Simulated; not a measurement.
**Excited configurations of S**

Aim: excitation energies and quantum defects of the outer electron of S, by total-energy differences.

Method: Dirac Kohn-Sham, PBEsol, spin-unpolarised, spherical densities, point nucleus; open shells are shared between the two j in proportion to 2j + 1. Code: a radial shooting solver on a logarithmic mesh, Libxc functionals.

## Step 1: What is computed

* element: sulfur (Z = 16)
* charge: 0
* electrons: 16
* configuration: [Ne] 3s2 3p4

The outer shells:

S
```
[Ne] core
3s [↑↓]
3p [↑↓][↑ ][↑ ]
```

## Step 2: Ground configuration: [Ne] 3s2 3p4

The run's settings:

```text
Z 16
configuration [Ne] 3s2 3p4
relativity Dirac
functional pbe_sol,pbe_sol
spin unpolarised
j_filling average
nucleus point
c 137.035999084
```

## Step 3: The ion: [Ne] 3s2 3p3

Input: that of step 2 with these lines changed.

```diff
@@ -1,3 +1,3 @@
 Z 16
-configuration [Ne] 3s2 3p4
+configuration [Ne] 3s2 3p3
 relativity Dirac
```

## Step 4: Outer electron in 3d: [Ne] 3s2 3p3 3d1

Input: that of step 3 with these lines changed.

```diff
@@ -1,3 +1,3 @@
 Z 16
-configuration [Ne] 3s2 3p3
+configuration [Ne] 3s2 3p3 3d1
 relativity Dirac
```

## Step 5: Outer electron in 4s: [Ne] 3s2 3p3 4s1

Input: that of step 4 with these lines changed.

```diff
@@ -1,3 +1,3 @@
 Z 16
-configuration [Ne] 3s2 3p3 3d1
+configuration [Ne] 3s2 3p3 4s1
 relativity Dirac
```

## Step 6: Outer electron in 4f: [Ne] 3s2 3p3 4f1

Input: that of step 5 with these lines changed.

```diff
@@ -1,3 +1,3 @@
 Z 16
-configuration [Ne] 3s2 3p3 4s1
+configuration [Ne] 3s2 3p3 4f1
 relativity Dirac
```

## Step 7: Outer electron in 5s: [Ne] 3s2 3p3 5s1

Input: that of step 6 with these lines changed.

```diff
@@ -1,3 +1,3 @@
 Z 16
-configuration [Ne] 3s2 3p3 4f1
+configuration [Ne] 3s2 3p3 5s1
 relativity Dirac
```

## Step 8: Outer electron in 5p: [Ne] 3s2 3p3 5p1

Input: that of step 7 with these lines changed.

```diff
@@ -1,3 +1,3 @@
 Z 16
-configuration [Ne] 3s2 3p3 5s1
+configuration [Ne] 3s2 3p3 5p1
 relativity Dirac
```

## Step 9: Outer electron in 6s: [Ne] 3s2 3p3 6s1

Input: that of step 8 with these lines changed.

```diff
@@ -1,3 +1,3 @@
 Z 16
-configuration [Ne] 3s2 3p3 5p1
+configuration [Ne] 3s2 3p3 6s1
 relativity Dirac
```

## Step 10: Outer electron in 6d: [Ne] 3s2 3p3 6d1

Input: that of step 9 with these lines changed.

```diff
@@ -1,3 +1,3 @@
 Z 16
-configuration [Ne] 3s2 3p3 6s1
+configuration [Ne] 3s2 3p3 6d1
 relativity Dirac
```

## Step 11: Outer electron in 6f: [Ne] 3s2 3p3 6f1

Input: that of step 10 with these lines changed.

```diff
@@ -1,3 +1,3 @@
 Z 16
-configuration [Ne] 3s2 3p3 6d1
+configuration [Ne] 3s2 3p3 6f1
 relativity Dirac
```

## Step 12: Outer electron in 7p: [Ne] 3s2 3p3 7p1

Input: that of step 11 with these lines changed.

```diff
@@ -1,3 +1,3 @@
 Z 16
-configuration [Ne] 3s2 3p3 6f1
+configuration [Ne] 3s2 3p3 7p1
 relativity Dirac
```

## Step 13: Outer electron in 7d: [Ne] 3s2 3p3 7d1

Input: that of step 12 with these lines changed.

```diff
@@ -1,3 +1,3 @@
 Z 16
-configuration [Ne] 3s2 3p3 7p1
+configuration [Ne] 3s2 3p3 7d1
 relativity Dirac
```

## Step 14: Outer electron in 7f: [Ne] 3s2 3p3 7f1

Input: that of step 13 with these lines changed.

```diff
@@ -1,3 +1,3 @@
 Z 16
-configuration [Ne] 3s2 3p3 7d1
+configuration [Ne] 3s2 3p3 7f1
 relativity Dirac
```

**Question.** What will these runs give? Wanted: for each run, outer orbital; excitation; binding; n*; quantum defect; <r>.

The runs gave:

| outer orbital | excitation (eV) | binding (eV) | n* | quantum defect | <r> (bohr) |
| --- | --- | --- | --- | --- | --- |
| 3d | 9.816 | 1.917 | 2.664 | 0.336 | 7.745 |
| 4s | 8.083 | 3.651 | 1.930 | 2.070 | 5.803 |
| 4f | 10.834 | 0.899 | 3.890 | 0.110 | 17.59 |
| 5s | 10.015 | 1.719 | 2.813 | 2.187 | 12.56 |
| 5p | 10.419 | 1.314 | 3.217 | 1.783 | 15.68 |
| 6s | 10.736 | 0.998 | 3.693 | 2.307 | 21.96 |
| 6d | 11.176 | 0.557 | 4.942 | 1.058 | 37.43 |
| 6f | 11.287 | 0.446 | 5.523 | 0.477 | 44.80 |
| 7p | 11.175 | 0.558 | 4.937 | 2.063 | 39.35 |
| 7d | 11.327 | 0.406 | 5.788 | 1.212 | 53.53 |
| 7f | 11.397 | 0.336 | 6.360 | 0.640 | 62.86 |

In words: Binding is E(ion) − E, and n* = 1/√(2·binding) in atomic units. The Δ-SCF energy to the ion that was run is 11.733 eV (NIST's first ionisation energy, to the ion's ground state: 10.360 eV, measured). Mean quantum defects: d 0.87, s 2.19, f 0.41, p 1.92. They fall with l, since high-l orbitals stay out of the core. Self-interaction in the functional shifts them, so they are the method's values and not measured ones. Spin polarisation and multiplet splitting are left out, so open shells lie too high by an amount that depends on their filling.

**Sources of the measured values.**

NIST reports: ionisation energy of S 10.36 eV.

Timing: 13 timed runs behind this needed 0.08 to 0.25 s of wall time each (median 0.11 s), on one thread (processor not recorded).
